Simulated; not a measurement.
# Ionisation energy and size from Zr³⁺ to Cd³⁺

Aim: how ionisation energy and size change along these elements, and how far this level of theory lands from NIST. Each species and its ion are run in their NIST ground configurations.

The numbers are computed with a radial shooting solver on a logarithmic mesh, Libxc functionals (scalar-relativistic Kohn-Sham, r2SCAN, spin-polarised, spherical densities, finite nucleus; open shells are filled with parallel spins first), except any that are marked as measured or tabulated.

**What was measured.**

NIST Atomic Spectra Database reports: ionisation energy of Zr³⁺ 34.4184 eV; ionisation energy of Nb³⁺ 37.611 ± 0.022 eV.

How close the calculation comes is told below.

## (1) The atom as given

* species: Zr³⁺, Nb³⁺, Mo³⁺, Tc³⁺, Ru³⁺, Rh³⁺, Pd³⁺, Ag³⁺, Cd³⁺
* runs: 18, each species and its next ion

In the logs a row gives level, spin channel, occupation and eigenvalue; Etot, Ekin, Encl (electron-nucleus), Eh (Hartree) and Exc are energies, all in hartree; err is the last residual, it the number of iterations.

## (2) Zr³⁺, [Kr] 4d1

Settings of this run:

```text
Z 40
configuration [Kr] 4d1
relativity scalar-relativistic
functional r2scan,r2scan
spin polarised
nucleus finite rms 4.2694 fm
c 137.035999084
```

Log:

```text
1s      1   1.0000        -657.58506047
2s      1   1.0000         -92.42052251
2p      1   3.0000         -82.43746860
3s      1   1.0000         -16.18666785
3p      1   3.0000         -12.90036275
3d      1   5.0000          -7.52651884
4s      1   1.0000          -3.06589874
4p      1   3.0000          -2.22074430
4d      1   1.0000          -1.03837857
1s      2   1.0000        -657.58552675
2s      2   1.0000         -92.41499945
2p      2   3.0000         -82.43363284
3s      2   1.0000         -16.18466554
3p      2   3.0000         -12.89782829
3d      2   5.0000          -7.52181318
4s      2   1.0000          -3.03643031
4p      2   3.0000          -2.18522845
4d      2   0.0000          -0.98209313
Etot -3597.5028959535707
Ekin 3699.1860894444094
Encl -8624.480023757986
Eh 1441.4381772773788
Exc -113.64713891737276
err 6.16696621177564e-07
it 12
```

4d up is the highest filled level (-28.256 eV).

Radial moments (bohr):

```tsv
level	occupation	energy (eV)	<r>	outermost maximum (interpolated)	90 % within	nodes
3d up	5	-204.81	0.4524	0.348	0.727	0
3d down	5	-204.68	0.4523	0.349	0.726	0
4s up	1	-83.427	1.208	1.08	1.76	3
4s down	1	-82.625	1.204	1.07	1.75	3
4p up	3	-60.430	1.345	1.17	1.98	2
4p down	3	-59.463	1.337	1.17	1.97	2
4d up	1	-28.256	1.819	1.49	2.80	1
4d down	0	-26.724	1.787	1.47	2.75	1
```

Radial density 4πr²ρ:

```tsv
r (bohr)	4πr²ρ (e/bohr)
0.00165	1.730
0.00246	3.484
0.00370	6.885
0.00557	12.94
0.00830	22.36
0.0125	35.00
0.0186	46.49
0.0280	50.17
0.0421	44.40
0.0628	44.02
0.0945	58.08
0.142	57.06
0.212	38.16
0.319	43.79
0.476	37.52
0.715	13.36
1.08	9.258
1.60	5.291
2.41	0.8890
3.63	0.05340
```

## (3) Zr⁴⁺, [Kr]

Settings, as their differences from step 2:

```diff
@@ -1,3 +1,3 @@
 Z 40
-configuration [Kr] 4d1
+configuration [Kr]
 relativity scalar-relativistic
```

Log:

```text
1s      1   1.0000        -658.14141701
2s      1   1.0000         -92.98317384
2p      1   3.0000         -83.00084112
3s      1   1.0000         -16.74160795
3p      1   3.0000         -13.45489640
3d      1   5.0000          -8.08083963
4s      1   1.0000          -3.56699476
4p      1   3.0000          -2.70273589
1s      2   1.0000        -658.14141701
2s      2   1.0000         -92.98317384
2p      2   3.0000         -83.00084112
3s      2   1.0000         -16.74160795
3p      2   3.0000         -13.45489640
3d      2   5.0000          -8.08083963
4s      2   1.0000          -3.56699476
4p      2   3.0000          -2.70273589
Etot -3596.2577383036387
Ekin 3697.9922485902953
Encl -8602.427551462042
Eh 1421.374071433967
Exc -113.19650686585875
err 6.646723517840868e-07
it 12
```

Ionisation energy of Zr³⁺: 33.882 eV.

## (4) Nb³⁺, [Kr] 4d2

Settings of this run:

```text
Z 41
configuration [Kr] 4d2
relativity scalar-relativistic
functional r2scan,r2scan
spin polarised
nucleus finite rms 4.324 fm
c 137.035999084
```

Log:

```text
1s      1   1.0000        -693.89713166
2s      1   1.0000         -98.49570497
2p      1   3.0000         -87.97904072
3s      1   1.0000         -17.58626991
3p      1   3.0000         -14.11457718
3d      1   5.0000          -8.46046831
4s      1   1.0000          -3.35703660
4p      1   3.0000          -2.44161041
4d      1   2.0000          -1.14740387
1s      2   1.0000        -693.89792505
2s      2   1.0000         -98.48307862
2p      2   3.0000         -87.97011631
3s      2   1.0000         -17.58205034
3p      2   3.0000         -14.10910782
3d      2   5.0000          -8.45002555
4s      2   1.0000          -3.29432593
4p      2   3.0000          -2.36896832
4d      2   0.0000          -1.04961629
Etot -3818.518318535504
Ekin 3931.856848297254
Encl -9155.98223975123
Eh 1523.903116275113
Exc -118.29604335664064
err 9.265879448760803e-07
it 12
```

4d up is the highest filled level (-31.222 eV).

## (5) Nb⁴⁺, [Kr] 4d1

Settings, as their differences from step 4:

```diff
@@ -1,3 +1,3 @@
 Z 41
-configuration [Kr] 4d2
+configuration [Kr] 4d1
 relativity scalar-relativistic
```

Log:

```text
1s      1   1.0000        -694.47362642
2s      1   1.0000         -99.07779498
2p      1   3.0000         -88.56187141
3s      1   1.0000         -18.16056176
3p      1   3.0000         -14.68852577
3d      1   5.0000          -9.03435303
4s      1   1.0000          -3.87899424
4p      1   3.0000          -2.94671124
4d      1   1.0000          -1.59926425
1s      2   1.0000        -694.47407276
2s      2   1.0000         -99.07051211
2p      2   3.0000         -88.55671764
3s      2   1.0000         -18.15803117
3p      2   3.0000         -14.68523811
3d      2   5.0000          -9.02816869
4s      2   1.0000          -3.84293048
4p      2   3.0000          -2.90517991
4d      2   0.0000          -1.54090967
Etot -3817.147849385672
Ekin 3930.535451341176
Encl -9132.54030043101
Eh 1502.6429999934976
Exc -117.78600028933627
err 8.431832567006828e-07
it 12
```

Ionisation energy of Nb³⁺: 37.292 eV.

## (6) Mo³⁺, [Kr] 4d3

Settings of this run:

```text
Z 42
configuration [Kr] 4d3
relativity scalar-relativistic
functional r2scan,r2scan
spin polarised
nucleus finite rms 4.4091 fm
c 137.035999084
```

Log:

```text
1s      1   1.0000        -731.25619131
2s      1   1.0000        -104.77263059
2p      1   3.0000         -93.69641466
3s      1   1.0000         -19.02670012
3p      1   3.0000         -15.36314817
3d      1   5.0000          -9.42453721
4s      1   1.0000          -3.64726183
4p      1   3.0000          -2.65957463
4d      1   3.0000          -1.25057876
1s      2   1.0000        -731.25723175
2s      2   1.0000        -104.75127769
2p      2   3.0000         -93.68114781
3s      2   1.0000         -19.02011299
3p      2   3.0000         -15.35439553
3d      2   5.0000          -9.40733743
4s      2   1.0000          -3.54789932
4p      2   3.0000          -2.54759679
4d      2   0.0000          -1.11253285
Etot -4047.4452022378127
Ekin 4173.452687968062
Encl -9707.848903571561
Eh 1610.0341136002985
Exc -123.0831002346118
err 1.0506292049454709e-06
it 12
```

4d up is the highest filled level (-34.030 eV).

## (7) Mo⁴⁺, [Kr] 4d2

Settings, as their differences from step 6:

```diff
@@ -1,3 +1,3 @@
 Z 42
-configuration [Kr] 4d3
+configuration [Kr] 4d2
 relativity scalar-relativistic
```

Log:

```text
1s      1   1.0000        -731.85367726
2s      1   1.0000        -105.37526758
2p      1   3.0000         -94.29981823
3s      1   1.0000         -19.62142758
3p      1   3.0000         -15.95756747
3d      1   5.0000         -10.01900425
4s      1   1.0000          -4.19065086
4p      1   3.0000          -3.18727402
4d      1   2.0000          -1.72932228
1s      2   1.0000        -731.85442776
2s      2   1.0000        -105.35915773
2p      2   3.0000         -94.28828067
3s      2   1.0000         -19.61630710
3p      2   3.0000         -15.95076064
3d      2   5.0000         -10.00579201
4s      2   1.0000          -4.11597160
4p      2   3.0000          -3.10370773
4d      2   0.0000          -1.62524432
Etot -4045.958352334281
Ekin 4172.0137429049955
Encl -9682.946427977466
Eh 1587.493163733171
Exc -122.51883099498171
err 1.0053352375496343e-06
it 12
```

Ionisation energy of Mo³⁺: 40.459 eV.

## (8) Tc³⁺, [Kr] 4d4

Settings of this run:

```text
Z 43
configuration [Kr] 4d4
relativity scalar-relativistic
functional r2scan,r2scan
spin polarised
nucleus finite rms 4.4112 fm
c 137.035999084
```

Log:

```text
1s      1   1.0000        -769.67262595
2s      1   1.0000        -111.25492195
2p      1   3.0000         -99.59157676
3s      1   1.0000         -20.51014417
3p      1   3.0000         -16.64792382
3d      1   5.0000         -10.42032050
4s      1   1.0000          -3.93774067
4p      1   3.0000          -2.87567513
4d      1   4.0000          -1.34995044
1s      2   1.0000        -769.67384093
2s      2   1.0000        -111.22324862
2p      2   3.0000         -99.56873580
3s      2   1.0000         -20.50097368
3p      2   3.0000         -16.63544853
3d      2   5.0000         -10.39524071
4s      2   1.0000          -3.79903762
4p      2   3.0000          -2.72266562
4d      2   0.0000          -1.17175781
Etot -4284.402309957932
Ekin 4424.16411399404
Encl -10280.43512404023
Eh 1699.8764330206427
Exc -128.00773293238518
err 9.268231312424614e-07
it 12
```

4d up is the highest filled level (-36.734 eV).

## (9) Tc⁴⁺, [Kr] 4d3

Settings, as their differences from step 8:

```diff
@@ -1,3 +1,3 @@
 Z 43
-configuration [Kr] 4d4
+configuration [Kr] 4d3
 relativity scalar-relativistic
```

Log:

```text
1s      1   1.0000        -770.29111932
2s      1   1.0000        -111.87821544
2p      1   3.0000        -100.21565686
3s      1   1.0000         -21.12536808
3p      1   3.0000         -17.26284926
3d      1   5.0000         -11.03538038
4s      1   1.0000          -4.50264080
4p      1   3.0000          -3.42575020
4d      1   3.0000          -1.85367545
1s      2   1.0000        -770.29209092
2s      2   1.0000        -111.85169533
2p      2   3.0000        -100.19650595
3s      2   1.0000         -21.11756311
3p      2   3.0000         -17.25222923
3d      2   5.0000         -11.01418387
4s      2   1.0000          -4.38691236
4p      2   3.0000          -3.29886790
4d      2   0.0000          -1.70560108
Etot -4282.803720553227
Ekin 4422.612659483348
Encl -10254.030417282367
Eh 1676.0060547503508
Exc -127.39201750455913
err 1.2278454250663384e-06
it 12
```

Ionisation energy of Tc³⁺: 43.500 eV.

## (10) Ru³⁺, [Kr] 4d5

Settings of this run:

```text
Z 44
configuration [Kr] 4d5
relativity scalar-relativistic
functional r2scan,r2scan
spin polarised
nucleus finite rms 4.4809 fm
c 137.035999084
```

Log:

```text
1s      1   1.0000        -809.15386310
2s      1   1.0000        -117.94557000
2p      1   3.0000        -105.66614256
3s      1   1.0000         -22.03833177
3p      1   3.0000         -17.97030561
3d      1   5.0000         -11.44892457
4s      1   1.0000          -4.22945921
4p      1   3.0000          -3.09079707
4d      1   5.0000          -1.44654308
1s      2   1.0000        -809.15518885
2s      2   1.0000        -117.90200641
2p      2   3.0000        -105.63451317
3s      2   1.0000         -22.02630979
3p      2   3.0000         -17.95361404
3d      2   5.0000         -11.41480839
4s      2   1.0000          -4.04916981
4p      2   3.0000          -2.89532444
4d      2   0.0000          -1.22792922
Etot -4529.503145518374
Ekin 4684.161748597646
Encl -10874.082132432202
Eh 1793.4876013247754
Exc -133.07036300859392
err 1.134308853950029e-06
it 12
```

Highest occupied level: 4d up at -39.362 eV.

[end of part 1 of 2]

Cost: 18 timed runs behind this took 0.14 to 0.16 s of wall time each (median 0.15 s), on one thread (processor not recorded).
